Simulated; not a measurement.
# In: stress in a strained cell

In is deformed so: zz strain of +1 %. What stress and forces result, by LAPW, PAW and all-electron datasets made for the crystal?

Program: an electronic-structure code. Level of theory: DFT LDA, scalar-relativistic. These are calculated values, not measurements.

### 1 The starting structure

Symmetry: I4/mmm, No. 139, tetragonal system. Conventional cell: a = 3.252 Å, b = 3.252 Å, c = 4.948 Å, α = 90.00°, β = 90.00°, γ = 90.00°. In (site symmetry 4/mmm) is surrounded by 12 In at 3.25 to 3.38 Å.

As a file:

```cif
data_structure
_symmetry_space_group_name_H-M 'P 1'
_symmetry_Int_Tables_number 1
_cell_length_a 3.3777
_cell_length_b 3.3777
_cell_length_c 3.3777
_cell_angle_alpha 122.442
_cell_angle_beta 122.442
_cell_angle_gamma 85.820
_cell_volume 26.17
loop_
_atom_site_label
_atom_site_type_symbol
_atom_site_fract_x
_atom_site_fract_y
_atom_site_fract_z
_atom_site_occupancy
In1 In 0.00000 0.00000 0.00000 1
```

### 2 The deformed structure

Space group I4/mmm before, I4/mmm after.

### 3 Full-potential LAPW

Contents of input.yaml:

```yaml
crystal:
  lattice:
    - [-1.62615, 1.62615, 2.4986895]
    - [1.62615, -1.62615, 2.4986895]
    - [1.62615, 1.62615, -2.4986895]
  atoms:
    - { symbol: In, position: [0.0, 0.0, 0.0] }
kpoints:
  mp_grid: { grid: [12, 12, 14] }
  band_path:
    path:
      - [0.0, 0.0, 0.0]
      - [0.0, 0.0, 0.5]
      - [0.25, 0.25, 0.25]
      - [0.0, 0.5, 0.0]
      - [0.0, 0.0, 0.0]
      - [0.5, 0.5, -0.5]
      - [0.3558855342, 0.6441144658, -0.3558855342]
      - [-0.3558855342, 0.3558855342, 0.3558855342]
      - [0.0, 0.0, 0.0]
    npoints: 5
scf:
  occupations: { method: fermi_dirac, width: 0.05 }
hamiltonian:
  xc: lda
  pseudopotentials: { kind: all_electron, lapw: { basis_error: 0.001 } }
output:
  forces: true
  stress: true
  eigenvalues: true
```

On the command line:

```console
$ dft run input.yaml --threads 1 --pin off --max-ram 3072MiB --backend cpu --events-out ev --progress --plain --runs-dir out
```

The log of the run:

```text
Warning: crystal.symmetry: narrowed to the stabiliser of the k-point mesh — unitary ops 16 → 4; excluded 12 operations that carry a point of the 12×12×14 mesh (shift [0, 0, 0]) off the mesh (the run samples exactly the mesh kpoints.mp_grid names, as under crystal.symmetry.detect: false, and its converged state has the mesh's symmetry, not the crystal's; ε∞, the Born charges and the force constants of a linear response (`dielectric:` by the response, `phonons.method: dfpt`) are averaged over those of the crystal's operations that the state keeps within a tolerance, where `mesh_tensors`, `unaveraged_element` or `gamma_mean_max_change_ev_ang2` stands beside them; a row that `dielectric.field_direction` solves alone is averaged likewise, with nothing beside; a Γ-centred mesh of equal divisions is mapped onto itself by every operation and keeps the whole group, as does a half-shifted one under kpoints.further_shifts: images)
LAPW: plane waves up to 6.856 Å⁻¹, error target 1.0e-3 eV per atom; small_component_spin mean_spin; In in spheres of 1.626 Å, 21 of its electrons in bands, Dirac shells []
Engine: dft
Pseudopotentials: kind: all_electron
Pseudopotential: In, LAPW, valence charge 21, Koelling and Harmon's equation, gaussian nucleus
Functional definition: SPW92
  exchange = slater_x
  correlation = pw_c
Crystal: 1 atoms, lattice volume = 26.430 Å³
Basis set: ecut = 179.09270931484713 eV, 145 PW (Γ), exchange–correlation at level 2
Bands: 15, of which v1, the nominal top of the filled ones, is band 11 counted from 1 (10 counted from 0)
Symmetry: 4 space group operations
k-points: 554 of 2016
Non-local potential: In, projectors of the file, none
Initial density: superposition of atomic densities (chi_scale 0.1, normalization cell)
Initial wavefunctions: plane waves of lowest kinetic energy (no species holds an atomic orbital)
Functional: x = slater, c = lda
iter 1 solved again at ethr=3.04e-5 eV; its pass at ethr=1.00e-1 eV (dr2=6.38e-3 eV) is discarded
SCF iter   1: F=—  HF=-159905.472549 eV  |F-HF|=—  |Δ(HF+E_count)|=         —  Δρ=5.82e-3  dr2=6.43e-3  ethr=3.04e-5  ⟨swp⟩=3.5  Hψ=60285  notcnv=0
preconditioner: auto → Kerker (q_TF=auto, 2.626 Å⁻¹)  [metal: Δε(μ)=0.006 eV  Ē_g=19.235 eV  σ=0.050 eV  W_gap=0.03  n_scr=10 (ndim 8)  ℏωp=26.0 eV  f_vac=0.000  D(μ)=0.52/eV (n_scr^D=0)]
SCF iter   2: F=—  HF=-159905.441762 eV  |F-HF|=—  |Δ(HF+E_count)|=   3.08e-2  Δρ=3.15e-3  dr2=2.29e-3  ethr=3.04e-5  ⟨swp⟩=2.0  Hψ=24060  notcnv=0
SCF iter   3: F=—  HF=-159905.439157 eV  |F-HF|=—  |Δ(HF+E_count)|=   2.61e-3  Δρ=2.12e-3  dr2=1.17e-3  ethr=1.09e-5  ⟨swp⟩=2.0  Hψ=23605  notcnv=0
SCF iter   4: F=—  HF=-159905.438741 eV  |F-HF|=—  |Δ(HF+E_count)|=   4.16e-4  Δρ=9.12e-4  dr2=2.65e-4  ethr=5.59e-6  ⟨swp⟩=2.0  Hψ=23605  notcnv=0
iter 5 solved again at ethr=6.08e-8 eV; its pass at ethr=1.26e-6 eV (dr2=1.28e-5 eV) is discarded
SCF iter   5: F=—  HF=-159905.438794 eV  |F-HF|=—  |Δ(HF+E_count)|=   5.34e-5  Δρ=1.90e-4  dr2=1.28e-5  ethr=6.08e-8  ⟨swp⟩=2.0  Hψ=40011  notcnv=0
SCF iter   6: F=—  HF=-159905.438795 eV  |F-HF|=—  |Δ(HF+E_count)|=   9.10e-7  Δρ=5.15e-5  dr2=7.49e-7  ethr=6.08e-8  ⟨swp⟩=2.0  Hψ=23606  notcnv=0
SCF iter   7: F=-159905.438795 eV  HF=-159905.438795 eV  |F-HF|=3.20e-9  |Δ(HF+E_count)|=   8.70e-9  Δρ=1.32e-5  dr2=6.75e-8  ethr=3.57e-9  ⟨swp⟩=2.0  Hψ=23606  notcnv=0
SCF 1 converged in 7 iterations: F = -159905.438795 eV  dr2 = 6.75e-8
NSCF: frozen V_eff on 41 k-points
SCF converged after 7 iterations
Free energy (F): -159905.438795 eV
Harris-Foulkes:  -159905.438795 eV  (|F-HF|=3.20e-9)
Internal energy: -159905.434637 eV  (E = F + TS)
E sigma→0 (E₀):  -159905.436716 eV
Entropy (-TS):   -0.004158 eV (-4.158 meV/atom)
Fermi energy:    12.960782 eV
--- Per-component energies (eV) ---
  E_band       = -554.505215
  E_kinetic    = 167793.353542
  E_xc         = -4210.251773
  E_electrostatic = -323488.536406  (all electrons and nuclei)
  E_smearing   = -0.004158  (= −TS)
  E_closure    = 0.000000  (closes the sum)
  E_atoms      = -159902.245388  (free atoms, spherical and without spin; not in F)
  Σ components = -159905.438795   (vs F -159905.438795, Δ=0.00e0)
  Basis errors (estimates in eV, not in F): energy 2.2e-4 per atom: plane waves 2.1e-4 (1.1e-4 summed), levels above the bands 1.2e-115, relativity 1.5e-9, radial functions 2.3e-6, core shells 1.1e-9; eigenvalues (radial functions only) 1.4e-5; not estimated: angular momenta, meshes, grids; target (lapw.basis_error) 1.0e-3; muffin-tin radii In 1.626 Å
--- Forces (eV/Å), atoms counted from 1 ---
  atom   1  In     0.00000000     0.00000000     0.00000000
  max |Σ_I F_I| component: 9.86e-32 eV/Å
--- Stress (GPa, compression-positive) ---
       -2.998032      -0.168427       0.095165
       -0.168427      -2.998032       0.095165
        0.095165       0.095165      -2.663821
  P = ⅓ Tr σ = -2.8866 GPa (-28.866 kbar)
--- Band table (eV; the first three rows and the last of 554) ---
  k-point 0: bands = ["-102.0457", "-60.6390", "-60.6313", "-60.6307", "-1.5964", "-1.4750", "-1.4745", "-1.4064", "-1.2913", "3.4932", "23.3197", "23.3203", "23.4858", "24.6829", "26.9260"]
  k-point 1: bands = ["-102.0457", "-60.6391", "-60.6317", "-60.6310", "-1.5740", "-1.4863", "-1.4625", "-1.4003", "-1.3008", "3.6488", "22.4096", "22.6050", "22.7636", "23.9877", "27.9948"]
  k-point 2: bands = ["-102.0456", "-60.6394", "-60.6328", "-60.6316", "-1.5195", "-1.5100", "-1.4268", "-1.3936", "-1.3199", "4.1191", "20.8519", "21.1042", "21.6033", "22.9301", "26.2137"]
  k-point 553: bands = ["-102.0453", "-60.6450", "-60.6334", "-60.6328", "-1.7632", "-1.6351", "-1.1940", "-1.1652", "-1.1647", "9.8556", "10.3313", "17.7417", "17.7423", "21.3022", "21.3552"]
```

Wall time 21 s (1 thread of Intel Xeon 6975P-C (Granite Rapids), shared host); peak memory 0.59 GiB.

In short: pressure -2.89 GPa; no gap.

### 4 PAW on the default files

Contents of input.yaml:

```yaml
crystal:
  lattice:
    - [-1.62615, 1.62615, 2.4986895]
    - [1.62615, -1.62615, 2.4986895]
    - [1.62615, 1.62615, -2.4986895]
  atoms:
    - { symbol: In, position: [0.0, 0.0, 0.0] }
kpoints:
  mp_grid: { grid: [12, 12, 14] }
scf:
  occupations: { method: fermi_dirac, width: 0.05 }
hamiltonian:
  xc: lda
  pseudopotentials: { kind: paw }
output:
  forces: true
  stress: true
  eigenvalues: true
  efg: { contact_densities: true }
  write_density: true
  write_potential: true
  elf: true
  volumetric_format: npy
```

On the command line:

```console
$ dft run input.yaml --threads 1 --pin off --max-ram 3072MiB --backend cpu --events-out ev --progress --plain --runs-dir out
```

The log of the run:

```text
Warning: crystal.symmetry: narrowed to the stabiliser of the k-point mesh — unitary ops 16 → 4; excluded 12 operations that carry a point of the 12×12×14 mesh (shift [0, 0, 0]) off the mesh (the run samples exactly the mesh kpoints.mp_grid names, as under crystal.symmetry.detect: false, and its converged state has the mesh's symmetry, not the crystal's; ε∞, the Born charges and the force constants of a linear response (`dielectric:` by the response, `phonons.method: dfpt`) are averaged over those of the crystal's operations that the state keeps within a tolerance, where `mesh_tensors`, `unaveraged_element` or `gamma_mean_max_change_ev_ang2` stands beside them; a row that `dielectric.field_direction` solves alone is averaged likewise, with nothing beside; a Γ-centred mesh of equal divisions is mapped onto itself by every operation and keeps the whole group, as does a half-shifted one under kpoints.further_shifts: images)
In: output.efg is read without spin–orbit coupling, which moves field gradients at and beside such atoms by some per cent and up to a factor of two; PAW files take it under magnetization.noncollinear and magnetization.spin_orbit
[... 1 set-up line as earlier in the session ...]
Pseudopotentials: kind: paw
Pseudopotential: In, paw, valence charge 13, recommended cutoff 420 eV (normal)
[... 3 set-up lines as earlier in the session ...]
Crystal: 1 atoms, lattice volume = 26.430 Å³
Basis set: ecut = 420 eV, 541 PW (Γ)
Bands: 11, of which v1, the nominal top of the filled ones, is band 7 counted from 1 (6 counted from 0)
[... 1 set-up line as earlier in the session ...]
k-points: 554 of 2016
Non-local potential: In, projectors of the file, l = 0: 2, l = 1: 2, l = 2: 2, l = 3: 2
PAW form: soft (Blöchl's): semilocal exchange-correlation on the pseudo side does not see the compensation charge
PAW frozen core: In, regenerated for the run's functional, and the local potential with it (the file was generated under x = pbe(κ = 0.804, μ = 0.2195149727645171), c = pbe(β = 0.06672455060314922))
PAW one-centre angular grid: In, 590 points (default); XC on 64 Gauss nodes
Initial density: superposition of atomic densities (neutral atoms: chi_scale 0, normalization atom), corrected by the library's trained network
Initial wavefunctions: pseudopotential atomic-orbital guess
[... 1 set-up line as earlier in the session ...]
SCF iter   1: F=—  HF=-5457.149814 eV  |F-HF|=—  |Δ(HF+E_count)|=         —  Δρ=7.08e-3  dr2=7.50e-3  ethr=1.77e-3  ⟨swp⟩=5.5  Hψ=37010  notcnv=0
preconditioner: auto → none  [metal: Δε(μ)=0.003 eV  Ē_g=19.505 eV  σ=0.050 eV  W_gap=0.02  n_scr=8 (ndim 8)  ℏωp=26.0 eV  f_vac=0.000  D(μ)=0.52/eV (n_scr^D=0)  sad-step TF]
SCF iter   2: F=—  HF=-5457.146351 eV  |F-HF|=—  |Δ(HF+E_count)|=   3.46e-3  Δρ=2.98e-3  dr2=1.29e-3  ethr=5.77e-5  ⟨swp⟩=2.9  Hψ=14650  notcnv=0  defer=113
SCF iter   3: F=—  HF=-5457.145896 eV  |F-HF|=—  |Δ(HF+E_count)|=   4.55e-4  Δρ=2.58e-4  dr2=1.11e-5  ethr=9.96e-6  ⟨swp⟩=2.0  Hψ=8689  notcnv=0  defer=114
SCF iter   4: F=—  HF=-5457.145896 eV  |F-HF|=—  |Δ(HF+E_count)|=   6.35e-7  Δρ=1.48e-4  dr2=4.30e-6  ethr=8.56e-8  ⟨swp⟩=2.0  Hψ=9521  notcnv=0  defer=114
SCF iter   5: F=—  HF=-5457.145893 eV  |F-HF|=—  |Δ(HF+E_count)|=   2.06e-6  Δρ=3.66e-5  dr2=2.83e-7  ethr=3.31e-8  ⟨swp⟩=2.4  Hψ=9730  notcnv=0  defer=114
SCF iter   6: F=-5457.145893 eV  HF=-5457.145893 eV  |F-HF|=2.30e-9  |Δ(HF+E_count)|=   1.54e-7  Δρ=2.90e-6  dr2=1.94e-9  ethr=7.69e-10  ⟨swp⟩=9.3  Hψ=40454  notcnv=0
SCF 1 converged in 6 iterations: F = -5457.145893 eV  dr2 = 1.94e-9
SCF converged after 6 iterations
Free energy (F): -5457.145893 eV
Harris-Foulkes:  -5457.145893 eV  (|F-HF|=2.30e-9)
Internal energy: -5457.141735 eV  (E = F + TS)
E sigma→0 (E₀):  -5457.143814 eV
Entropy (-TS):   -0.004158 eV (-4.158 meV/atom)
Fermi energy:    9.706458 eV
--- Per-component energies (eV) ---
  E_band       = -28.974473
  E_kinetic    = 241.882249
  E_local      = -1084.731958  (includes V_loc(G=0)·N_el)
  E_nonlocal   = 369.157025
  E_hartree    = 422.575134
  E_xc         = -214.063587
  E_vxc        = -101.580641  (∫ρ·V_xc dr)
  E_paw        = -4012.616658  (= ΣΔE_a)
  E_vpaw       = -298.853231  (= ΣTr[D̂ρ^β])
  E_aug_tail   = 0.000025  (compensation charges beyond the density's cutoff)
  E_ewald      = -1179.628501
  E_core_change = 0.284536  (= ΣΔE_core)
  E_smearing   = -0.004158  (= −TS)
  E_closure    = 0.000000  (closes the sum)
  Σ components = -5457.145893   (vs F -5457.145893, Δ=0.00e0)
--- Forces (eV/Å), atoms counted from 1 ---
  atom   1  In    -0.00000000     0.00000000     0.00000000
  max |Σ_I F_I| component: 1.08e-30 eV/Å
--- Stress (GPa, compression-positive) ---
       -3.009235      -0.168624       0.095412
       -0.168624      -3.009235       0.095412
        0.095412       0.095412      -2.675828
  P = ⅓ Tr σ = -2.8981 GPa (-28.981 kbar)
--- PAW observables at the nuclei: V_zz in 10²¹ V/m², potentials from the cell's mean, atoms counted from 1 ---
  atom   1  In V_zz =    +2.065054   η = 0.1468   by run symmetry: allowed
            electrostatic potential = -7939.804200 V   contact ρ = 1128540.403080 e/Å³
--- Band table (eV; the first three rows and the last of 554) ---
  k-point 0: bands = ["-4.8578", "-4.7371", "-4.7365", "-4.6688", "-4.5532", "0.2397", "20.0659", "20.0666", "20.2314", "21.4354", "23.6703"]
  k-point 1: bands = ["-4.8354", "-4.7483", "-4.7246", "-4.6626", "-4.5626", "0.3953", "19.1553", "19.3504", "19.5098", "20.7380", "24.7403"]
  k-point 2: bands = ["-4.7814", "-4.7715", "-4.6889", "-4.6558", "-4.5818", "0.8656", "17.5974", "17.8495", "18.3489", "19.6787", "22.9615"]
  k-point 553: bands = ["-5.0242", "-4.8969", "-4.4560", "-4.4277", "-4.4271", "6.6011", "7.0774", "14.4886", "14.4892", "18.0467", "18.0998"]
```

Run time: 6.8 s. Hardware: 1 thread of Intel Xeon 6975P-C (Granite Rapids), shared host; peak memory 0.49 GiB.

This run gives: pressure -2.90 GPa; no gap; Vzz In 2.1 (10²¹ V/m²).

The fields are shown in the conventional cell of this run's space group, carried over from its grid by interpolation.

Density in a lattice plane of the grid's cell (edges 3.25 and 5.00 Å, at 0.000 of the third edge), which holds In.

Ten even steps from ' ' (0.05 e/Å³) to '@' (12.91 e/Å³):
```
##**==..                  ..==**
----::..                  ..::--
....                          ..
                                
                                
                                
                                
                                
                                
                                
                                
                                
                                
                                
                                
                                
....                          ..
----::..                  ..::--
##**==..                  ..==**
@@%%++::                  ::++%%
```
Columns run along the first of these edges and rows up along the second, over one cell in 16 and 20 even steps from the bottom left corner. Atoms in the plane (fractional): In at (0.00, 0.00).

ELF in the same plane.

Ten even steps from '0' (0.00) to '9' (0.30):
```
0026998999899620
2369989999989963
8999889989988999
9988898888898889
8888888777888888
8777777888777778
5556678888876655
3445688999886544
3345789999987543
2345789999987543
3345789999987543
3445688999886544
5556678888876655
8877777888777777
8888888777888888
9988898888898889
8999889989988999
2369989999989963
0026998999899620
0005998999899500
```
Columns run along the first of these edges and rows up along the second, over one cell in 16 and 20 even steps from the bottom left corner. Atoms in the plane (fractional): In at (0.00, 0.00).

Both are smooth fields of the valence electrons: close to the nuclei they are not physical.

[end of part 1 of 2]
